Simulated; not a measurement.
# MgAl2C2: a relaxation, part 2 of 2

The task: find the equilibrium cell of MgAl2C2.

DFT PBE, scalar-relativistic, plane waves, PAW. The steps go on from the part before.

## (4) Relaxing cell and atoms

File input.yaml:

```yaml
crystal:
  lattice:
    - [3.3921446609, 0.0, 0.0]
    - [-1.6960723305, 2.9376834497, 0.0]
    - [0.0, 0.0, 5.8167991425]
  atoms:
    - { symbol: Mg, position: [0.0, 0.0, 0.0] }
    - { symbol: Al, position: [0.3333333333, 0.6666666667, 0.3502285126] }
    - { symbol: Al, position: [0.6666666667, 0.3333333333, 0.6497714874] }
    - { symbol: C, position: [0.3333333333, 0.6666666667, 0.7299719045] }
    - { symbol: C, position: [0.6666666667, 0.3333333333, 0.2700280955] }
basis:
  ecutwfc: 420
kpoints:
  mp_grid: { grid: [12, 12, 6] }
hamiltonian:
  xc: pbe
scf:
  occupations: { method: gaussian, width: 0.02 }
output:
  forces: true
  stress: true
  eigenvalues: true
relax:
  adjacent_minimum: "off"
  f_tol: 0.005
  max_steps: 80
  cell: { stress_tol: 0.05 }
```

Run with:

```console
dft run input.yaml --threads 4 --pin off --max-ram 9216MiB --backend cpu --events-out ev --progress --plain --runs-dir out
```

The program printed:

```text
Warning: RAYON_NUM_THREADS=4 ignored (pool sized by the plan → 4); use --threads N
Engine: dft, aarch64-unknown-linux-gnu
Pseudopotentials: kind: paw
Pseudopotential: Mg, paw, valence charge 10, recommended cutoff 420 eV (normal), Mg.paw
Pseudopotential: Al, paw, valence charge 3, recommended cutoff 420 eV (normal), Al.paw
Pseudopotential: C, paw, valence charge 4, recommended cutoff 420 eV (normal), C.paw
Functional definition: PBE
  parameter kappa = 0.804
  parameter beta = 0.06672455060314922
  exchange = pbe_x(kappa = kappa, mu = beta*pi^2/3)
  correlation = pbe_c(beta = beta)
Crystal: 5 atoms, lattice volume = 57.965 Å³
Basis set: ecut = 420 eV, 1135 PW (Γ), exchange–correlation on 48×48×80 points (8 copies of the dense FFT grid, shifted against one another)
Bands: 17, of which v1, the nominal top of the filled ones, is band 12 counted from 1 (11 counted from 0)
Symmetry: 12 space group operations
Space group: P-3m1 (ITA 164), of the structure as read, at distance tolerance 3.9e-5 Å
k-points: 100 of 864
Non-local potential: Mg, projectors of the file, l = 0: 3, l = 1: 2, l = 2: 1
Non-local potential: Al, projectors of the file, l = 0: 2, l = 1: 2, l = 2: 1
Non-local potential: C, projectors of the file, l = 0: 2, l = 1: 2, l = 2: 1
PAW form: soft (Blöchl's): semilocal exchange-correlation on the pseudo side does not see the compensation charge
PAW one-centre angular grid: Mg, 110 points (default); XC on 64 Gauss nodes
PAW one-centre angular grid: Al, 110 points (default); XC on 64 Gauss nodes
PAW one-centre angular grid: C, 110 points (default); XC on 64 Gauss nodes
Initial density: superposition of atomic densities (neutral atoms: chi_scale 0, normalization atom), corrected by the library's trained network
Initial wavefunctions: pseudopotential atomic-orbital guess
Functional: x = pbe(κ = 0.804, μ = 0.2195149727645171), c = pbe(β = 0.06672455060314922)
SCF iter   1: F=—  HF=-3500.998824 eV  |F-HF|=—  |Δ(HF+E_count)|=         —  Δρ=2.23e-3  dr2=3.74e-3  ethr=1.77e-3  ⟨swp⟩=6.3  Hψ=10181  notcnv=0
preconditioner: auto → none  [insulator: Δε(μ)=1.740 eV  Ē_g=10.178 eV  σ=0.020 eV  W_gap=1.00  n_scr=10 (ndim 8)  ℏωp=19.5 eV  f_vac=0.000  D(μ)=0.00/eV (n_scr^D=0)  ε∞_Penn≈4.7]
SCF iter   2: F=—  HF=-3500.997960 eV  |F-HF|=—  |Δ(HF+E_count)|=   8.64e-4  Δρ=8.94e-4  dr2=6.13e-4  ethr=1.56e-5  ⟨swp⟩=2.4  Hψ=3307  notcnv=0  defer=100
SCF iter   3: F=—  HF=-3500.997929 eV  |F-HF|=—  |Δ(HF+E_count)|=   3.06e-5  Δρ=4.54e-4  dr2=9.18e-5  ethr=2.55e-6  ⟨swp⟩=2.0  Hψ=2235  notcnv=0  defer=100
SCF iter   4: F=—  HF=-3500.997827 eV  |F-HF|=—  |Δ(HF+E_count)|=   1.02e-4  Δρ=1.85e-4  dr2=1.21e-5  ethr=3.83e-7  ⟨swp⟩=2.5  Hψ=2397  notcnv=0  defer=100
SCF iter   5: F=—  HF=-3500.997834 eV  |F-HF|=—  |Δ(HF+E_count)|=   6.99e-6  Δρ=4.18e-5  dr2=4.82e-7  ethr=5.06e-8  ⟨swp⟩=2.3  Hψ=2292  notcnv=0  defer=100
SCF iter   6: F=-3500.997835 eV  HF=-3500.997835 eV  |F-HF|=8.58e-9  |Δ(HF+E_count)|=   6.11e-7  Δρ=4.85e-6  dr2=7.62e-9  ethr=4.17e-10  ⟨swp⟩=7.3  Hψ=7895  notcnv=0
SCF 1 converged in 6 iterations: F = -3500.997835 eV  dr2 = 7.62e-9
relax step   1: F+E_penalty+E_count = -3500.99783500 eV  Δ(F+E_penalty+E_count) = +0.000e0 eV  max|allowed force component| = 1.826e-2 eV/Å  Δτ_max = 0.0000 Å  P = +0.057 GPa  Ω = 57.965 Å³  (6 SCF iters, dr2 threshold 1.00e-7 eV, accepted)
Crystal: 5 atoms, lattice volume = 58.012 Å³
Initial density: handed on by an earlier stage of this run
Initial wavefunctions: those handed on with the density
iter 1 solved again at ethr=9.83e-8 eV; its pass at ethr=3.10e-3 eV (dr2=2.36e-5 eV) is discarded
SCF iter   1: F=—  HF=-3500.997980 eV  |F-HF|=—  |Δ(HF+E_count)|=         —  Δρ=1.76e-4  dr2=2.41e-5  ethr=9.83e-8  ⟨swp⟩=2.1  Hψ=10018  notcnv=0
preconditioner: auto → none  [insulator: Δε(μ)=1.746 eV  Ē_g=10.178 eV  σ=0.020 eV  W_gap=1.00  n_scr=10 (ndim 8)  ℏωp=19.5 eV  f_vac=0.000  D(μ)=0.00/eV (n_scr^D=0)  ε∞_Penn≈4.7]
SCF iter   2: F=—  HF=-3500.997848 eV  |F-HF|=—  |Δ(HF+E_count)|=   1.32e-4  Δρ=7.27e-5  dr2=4.99e-6  ethr=9.83e-8  ⟨swp⟩=2.0  Hψ=2262  notcnv=0
SCF iter   3: F=—  HF=-3500.997847 eV  |F-HF|=—  |Δ(HF+E_count)|=   1.13e-6  Δρ=3.98e-5  dr2=5.29e-7  ethr=2.08e-8  ⟨swp⟩=2.0  Hψ=2152  notcnv=0
iter 4 did not close the SCF: its close was put off for the readings that it lacked (scf_convergence_deferred on its scf_iter line)
SCF iter   4: F=-3500.997846 eV  HF=-3500.997846 eV  |F-HF|=3.82e-9  |Δ(HF+E_count)|=   7.33e-8  Δρ=1.22e-5  dr2=3.73e-8  ethr=2.20e-9  ⟨swp⟩=2.4  Hψ=2487  notcnv=0
iter 5 did not close the SCF: its close was put off for the readings that it lacked (scf_convergence_deferred on its scf_iter line)
SCF iter   5: F=-3500.997846 eV  HF=-3500.997846 eV  |F-HF|=3.32e-10  |Δ(HF+E_count)|=   2.36e-9  Δρ=2.15e-6  dr2=8.96e-10  ethr=1.55e-10  ⟨swp⟩=2.6  Hψ=2422  notcnv=0
SCF iter   6: F=-3500.997846 eV  HF=-3500.997846 eV  |F-HF|=9.09e-12  |Δ(HF+E_count)|=  4.52e-10  Δρ=2.05e-7  dr2=1.00e-11  ethr=3.73e-12  ⟨swp⟩=1.1  Hψ=4570  notcnv=0
SCF 2 converged in 6 iterations: F = -3500.997846 eV  dr2 = 1.00e-11
relax step   2: F+E_penalty+E_count = -3500.99784649 eV  Δ(F+E_penalty+E_count) = -1.149e-5 eV  max|allowed force component| = 1.785e-2 eV/Å  Δτ_max = 0.0011 Å  P = +0.005 GPa  Ω = 58.012 Å³  energy of the carried Pulay correction = -5.992e-5 eV  (6 SCF iters, dr2 threshold 2.10e-7 eV, accepted)
Crystal: 5 atoms, lattice volume = 58.022 Å³
iter 1 solved again at ethr=5.16e-8 eV; its pass at ethr=3.10e-3 eV (dr2=1.24e-5 eV) is discarded
SCF iter   1: F=—  HF=-3500.997995 eV  |F-HF|=—  |Δ(HF+E_count)|=         —  Δρ=9.26e-5  dr2=1.40e-5  ethr=5.16e-8  ⟨swp⟩=2.2  Hψ=9066  notcnv=0
preconditioner: auto → none  [insulator: Δε(μ)=1.746 eV  Ē_g=10.176 eV  σ=0.020 eV  W_gap=1.00  n_scr=10 (ndim 8)  ℏωp=19.5 eV  f_vac=0.000  D(μ)=0.00/eV (n_scr^D=0)  ε∞_Penn≈4.7]
SCF iter   2: F=—  HF=-3500.997861 eV  |F-HF|=—  |Δ(HF+E_count)|=   1.33e-4  Δρ=3.81e-5  dr2=3.10e-6  ethr=5.16e-8  ⟨swp⟩=2.0  Hψ=2219  notcnv=0
SCF iter   3: F=—  HF=-3500.997861 eV  |F-HF|=—  |Δ(HF+E_count)|=   7.48e-7  Δρ=1.97e-5  dr2=1.57e-7  ethr=1.29e-8  ⟨swp⟩=2.0  Hψ=2154  notcnv=0
iter 4 did not close the SCF: its close was put off for the readings that it lacked (scf_convergence_deferred on its scf_iter line)
SCF iter   4: F=-3500.997861 eV  HF=-3500.997861 eV  |F-HF|=3.13e-10  |Δ(HF+E_count)|=   3.41e-8  Δρ=2.46e-6  dr2=1.88e-9  ethr=6.56e-10  ⟨swp⟩=2.2  Hψ=2425  notcnv=0
iter 5 did not close the SCF: its close was put off for the readings that it lacked (scf_convergence_deferred on its scf_iter line)
SCF iter   5: F=-3500.997861 eV  HF=-3500.997861 eV  |F-HF|=2.36e-11  |Δ(HF+E_count)|=  4.57e-10  Δρ=4.85e-7  dr2=7.73e-11  ethr=7.83e-12  ⟨swp⟩=2.2  Hψ=2445  notcnv=0
SCF iter   6: F=-3500.997861 eV  HF=-3500.997861 eV  |F-HF|=9.09e-13  |Δ(HF+E_count)|=  3.32e-11  Δρ=4.63e-8  dr2=9.16e-13  ethr=1.00e-12  ⟨swp⟩=1.0  Hψ=3801  notcnv=0
SCF 3 converged in 6 iterations: F = -3500.997861 eV  dr2 = 9.16e-13
relax step   3: F+E_penalty+E_count = -3500.99786065 eV  Δ(F+E_penalty+E_count) = -1.415e-5 eV  max|allowed force component| = 4.089e-3 eV/Å  Δτ_max = 0.0009 Å  P = -0.020 GPa  Ω = 58.022 Å³  energy of the carried Pulay correction = -7.259e-5 eV  (6 SCF iters, dr2 threshold 1.99e-8 eV, accepted)
Initial wavefunctions: pseudopotential atomic-orbital guess (no wavefunctions were taken with the density)
iter 1 solved again at ethr=1.92e-8 eV; its pass at ethr=3.10e-3 eV (dr2=4.60e-6 eV) is discarded
SCF iter   1: F=—  HF=-3500.998056 eV  |F-HF|=—  |Δ(HF+E_count)|=         —  Δρ=6.85e-6  dr2=1.12e-8  ethr=1.92e-8  ⟨swp⟩=3.0  Hψ=14772  notcnv=0
SCF iter   2: F=—  HF=-3500.997926 eV  |F-HF|=—  |Δ(HF+E_count)|=   1.30e-4  Δρ=3.56e-6  dr2=5.91e-9  ethr=4.66e-11  ⟨swp⟩=3.1  Hψ=3574  notcnv=0
SCF iter   3: F=—  HF=-3500.997926 eV  |F-HF|=—  |Δ(HF+E_count)|=  1.64e-10  Δρ=2.49e-6  dr2=1.34e-9  ethr=2.46e-11  ⟨swp⟩=1.8  Hψ=1871  notcnv=0
SCF iter   4: F=—  HF=-3500.997926 eV  |F-HF|=—  |Δ(HF+E_count)|=   1.19e-9  Δρ=1.38e-6  dr2=5.24e-10  ethr=5.59e-12  ⟨swp⟩=1.0  Hψ=1700  notcnv=0
iter 5 did not close the SCF: its close was put off for the readings that it lacked (scf_convergence_deferred on its scf_iter line)
SCF iter   5: F=-3500.997926 eV  HF=-3500.997926 eV  |F-HF|=1.36e-12  |Δ(HF+E_count)|=  4.93e-10  Δρ=6.93e-8  dr2=2.14e-12  ethr=2.18e-12  ⟨swp⟩=2.3  Hψ=2365  notcnv=0
SCF iter   6: F=-3500.997926 eV  HF=-3500.997926 eV  |F-HF|=4.55e-13  |Δ(HF+E_count)|=  4.55e-13  Δρ=2.72e-8  dr2=2.24e-13  ethr=1.00e-12  ⟨swp⟩=2.1  Hψ=4626  notcnv=0
SCF 4 converged in 6 iterations: F = -3500.997926 eV  dr2 = 2.24e-13
relax step   4: F+E_penalty+E_count = -3500.99792640 eV  Δ(F+E_penalty+E_count) = -6.575e-5 eV  max|allowed force component| = 4.061e-3 eV/Å  Δτ_max = 0.0000 Å  P = -0.018 GPa  Ω = 58.022 Å³  stress off target by 3.29e-2 GPa  SCF on the basis re-selected at this cell (its energy is not comparable with the rows above)  (6 SCF iters)
basis re-selected at this cell: Δ(F+E_penalty+E_count) = -6.575e-5 eV, ΔP = +0.002 GPa vs the last step (what re-selecting the basis moved, of the pressure what is left beyond the Pulay correction that the steps carried, after the strain that the cell walked since its last selection, with what the two solves' SCF thresholds leave and, on support functions, any second-order correction that the steps lacked; it is no measure of the basis error at this ecutwfc). This SCF's stress stands 3.29e-2 GPa from its target on what of the cell is left free (relax.cell.stress_tol is 5.00e-2 GPa) and its largest allowed force component is 4.06e-3 eV/Å (relax.f_tol is 5.00e-3 eV/Å): within both
SCF converged after 6 iterations
Free energy (F): -3500.997926 eV
Harris-Foulkes:  -3500.997926 eV  (|F-HF|=4.55e-13)
Internal energy: -3500.997926 eV  (E = F + TS)
E sigma→0 (E₀):  -3500.997926 eV
Fermi energy:    9.366886 eV
--- Per-component energies (eV) ---
  E_band       = -278.313091
  E_kinetic    = 305.129519
  E_local      = -1840.049091  (includes V_loc(G=0)·N_el)
  E_nonlocal   = 168.250265
  E_hartree    = 677.657449
  E_xc         = -207.870414
  E_vxc        = -218.797875  (∫ρ·V_xc dr)
  E_paw        = -1425.394426  (= ΣΔE_a)
  E_vpaw       = -48.160806  (= ΣTr[D̂ρ^β])
  E_aug_tail   = 0.000004  (compensation charges beyond the density's cutoff)
  E_ewald      = -1178.721232
  E_smearing   = -0.000000  (= −TS)
  E_closure    = -0.000000  (closes the sum)
  Σ components = -3500.997926   (vs F -3500.997926, Δ=0.00e0)
--- Forces (eV/Å), atoms counted from 1 ---
  atom   1  Mg    -0.00000000     0.00000000     0.00000000
  atom   2  Al     0.00000000    -0.00000000    -0.00373280
  atom   3  Al    -0.00000000     0.00000000     0.00373280
  atom   4  C      0.00000000     0.00000000     0.00406107
  atom   5  C     -0.00000000    -0.00000000    -0.00406107
  max |Σ_I F_I| component: 4.63e-18 eV/Å
--- Stress (GPa, compression-positive) ---
       -0.032931       0.000000       0.000000
        0.000000      -0.032931       0.000000
        0.000000       0.000000       0.012407
  P = ⅓ Tr σ = -0.0178 GPa (-0.178 kbar)
--- Band table (eV; the first three rows and the last of 100) ---
  k-point 0: bands = ["-66.7740", "-33.5325", "-33.5221", "-33.5221", "-4.6981", "-2.1994", "2.0869", "7.4164", "7.4164", "8.2538", "8.2899", "8.2899", "11.6702", "12.9377", "15.1197", "15.1197", "15.3018"]
  k-point 1: bands = ["-66.7740", "-33.5325", "-33.5221", "-33.5221", "-4.6309", "-2.4065", "2.4801", "7.4501", "7.4501", "7.6061", "8.2475", "8.2475", "12.0723", "13.1196", "15.0822", "15.0822", "15.1416"]
  k-point 2: bands = ["-66.7740", "-33.5325", "-33.5221", "-33.5221", "-4.4656", "-2.8094", "3.4535", "6.3036", "7.5308", "7.5308", "8.1494", "8.1494", "12.5927", "13.5673", "14.9111", "15.0504", "15.0504"]
  k-point 99: bands = ["-66.7732", "-33.5311", "-33.5311", "-33.5303", "-1.4304", "-1.4304", "3.0323", "3.0323", "3.3461", "4.4379", "7.3978", "7.3978", "11.9566", "11.9566", "12.7978", "14.5920", "16.2198"]
--- Relaxed structure (3 steps of the walk, 3 accepted, 1 SCFs on fresh bases) ---
  F+E_penalty+E_count = -3500.99792640 eV   max|allowed force component| = 4.061e-3 eV/Å   (the final SCF, on the basis selected at the relaxed cell)
  cell:  # Å, volume = 58.0220 Å³
    - [3.3915102332150844, 2.886214949406467e-11, -4.00919630511353e-34]
    - [-1.6957551166325375, 2.9371340191447177, 2.248251896375021e-34]
    - [-6.874910111684669e-34, 4.824498323989242e-35, 5.824731607221557]
  atoms:
    - { symbol: Mg, position: [-2.9384091276331574e-35, -3.6057713077516296e-35, -1.863915438585225e-21] }
    - { symbol: Al, position: [0.3333333333333334, 0.6666666666666666, 0.35010449988845366] }
    - { symbol: Al, position: [0.6666666666666666, 0.33333333333333337, 0.6498955001115464] }
    - { symbol: C, position: [0.3333333333333334, 0.6666666666666666, 0.7298167262658988] }
    - { symbol: C, position: [0.6666666666666666, 0.33333333333333337, 0.27018327373410117] }
```

It took 6 s on 4 threads of Arm Neoverse V1, shared host; peak memory 0.41 GiB.

The steps of the relaxation:

```
step  E - E(step 1) (eV/cell)  largest force component (eV/Å)  pressure (GPa)  volume (Å³)
   1                   0.0000                          0.0183            0.06        57.96
   2                   0.0000                          0.0178            0.01        58.01
   3                   0.0000                          0.0041           -0.02        58.02
   4                  -0.0001                          0.0041           -0.02        58.02
```

Step 1 is the start. Step 4 repeats the geometry before it on a plane-wave basis chosen anew for that cell, so its energy need not be comparable with the rows above.

|  | before | after | change |
| --- | --- | --- | --- |
| a (Å) | 3.392 | 3.392 | 0.0 % |
| b (Å) | 3.392 | 3.392 | 0.0 % |
| c (Å) | 5.817 | 5.825 | +0.1 % |
| volume (Å³/atom) | 11.59 | 11.60 | +0.1 % |
| shortest distance (Å) | 2.013 | 2.013 | 0.0 % |
| space group (0.01 Å) | P-3m1 | P-3m1 | same |

The run keeps the 12 symmetry operations of the start, so it could not have lowered the symmetry.

## (5) Changing settings: eigensolver.kind davidson, chi_scale 0.1, preconditioner none

File input.yaml:

```yaml
crystal:
  lattice:
    - [3.3915102332, 0.0, 0.0]
    - [-1.6957551166, 2.9371340191, 0.0]
    - [0.0, 0.0, 5.8247316072]
  atoms:
    - { symbol: Mg, position: [0.0, 0.0, 0.0] }
    - { symbol: Al, position: [0.3333333333, 0.6666666667, 0.3501044999] }
    - { symbol: Al, position: [0.6666666667, 0.3333333333, 0.6498955001] }
    - { symbol: C, position: [0.3333333333, 0.6666666667, 0.7298167263] }
    - { symbol: C, position: [0.6666666667, 0.3333333333, 0.2701832737] }
basis:
  ecutwfc: 420
kpoints:
  mp_grid: { grid: [12, 12, 6] }
hamiltonian:
  xc: pbe
scf:
  occupations: { method: gaussian, width: 0.02 }
  eigensolver: { kind: davidson }
  initial_density: { chi_scale: 0.1 }
  mixing: { preconditioner: none }
output:
  forces: true
  eigenvalues: true
  stress: true
```

Run with:

```console
dft run input.yaml --threads 4 --pin off --max-ram 9216MiB --backend cpu --events-out ev --progress --plain --runs-dir out
```

The program printed, cut to the lines that bear on the results:

```text
Warning: RAYON_NUM_THREADS=4 ignored (pool sized by the plan → 4); use --threads N
[...]
[... 5 set-up lines as earlier in the session ...]
[...]
Crystal: 5 atoms, lattice volume = 58.022 Å³
Basis set: ecut = 420 eV, 1135 PW (Γ), exchange–correlation on 48×48×80 points (8 copies of the dense FFT grid, shifted against one another)
Bands: 17, of which v1, the nominal top of the filled ones, is band 12 counted from 1 (11 counted from 0)
[... 2 set-up lines as earlier in the session ...]
k-points: 100 of 864
[...]
SCF iter   8: F=-3500.997926 eV  HF=-3500.997926 eV  |F-HF|=1.90e-8  |Δ(HF+E_count)|=   1.68e-7  Δρ=1.12e-5  dr2=4.95e-8  ethr=3.70e-9  ⟨swp⟩=3.3  Hψ=3807  notcnv=0
[...]
SCF converged after 8 iterations
Free energy (F): -3500.997926 eV
[...]
E sigma→0 (E₀):  -3500.997926 eV
Fermi energy:    9.366849 eV
[...]
--- Forces (eV/Å), atoms counted from 1 ---
  atom   1  Mg    -0.00000000     0.00000000     0.00000000
  atom   2  Al     0.00000000    -0.00000000    -0.00385082
  atom   3  Al     0.00000000     0.00000000     0.00385082
  atom   4  C      0.00000000     0.00000000     0.00415944
  atom   5  C      0.00000000    -0.00000000    -0.00415944
[...]
--- Stress (GPa, compression-positive) ---
       -0.033299      -0.000000      -0.000000
       -0.000000      -0.033299      -0.000000
       -0.000000      -0.000000       0.012463
  P = ⅓ Tr σ = -0.0180 GPa (-0.180 kbar)
--- Band table (eV; the first three rows and the last of 100) ---
  k-point 0: bands = ["-66.7741", "-33.5325", "-33.5221", "-33.5221", "-4.6981", "-2.1994", "2.0868", "7.4164", "7.4164", "8.2538", "8.2898", "8.2898", "11.6701", "12.9376", "15.1197"]
[...]
```

It took 2 s on 4 threads of Arm Neoverse V1, shared host; peak memory 0.34 GiB.

```csv
run,ending,energy change,pressure (GPa),gap (eV),force (eV/Å),cycles,time
step 4,converged,0,0.0,1.75,0.00,-,6 s
variant,converged,0.0 meV/atom,0.0,1.75,0.00,8,2 s
```

The changed solver, start and mixing doesn't alter the result here (within 0.5 meV/atom).

## (6) Summary of results

This closing draws on all 2 parts. Changes of volume or cell count from the first structure of part 1.

| quantity | value |
| --- | --- |
| relaxed cell | a = 3.392 Å, b = 3.392 Å, c = 5.825 Å, α = 90.00°, β = 90.00°, γ = 120.00° |
| space group (0.01 Å) | P-3m1 (No. 164) |
| volume | 11.60 Å³/atom |
| formation energy (elements from runs with the same settings, not shown) | -0.06 eV/atom |
| gap on the mesh | 1.75 eV |
| step 5, run with eigensolver.kind davidson, chi_scale 0.1, preconditioner none (against step 4) | 0.0 meV/atom |

The cell grew by 1.0 % in volume on relaxing. PBE usually gives cells somewhat too large.

The gaps are Kohn-Sham values of a semilocal functional, not quasiparticle or optical gaps. Such gaps usually fall short of the measured ones.
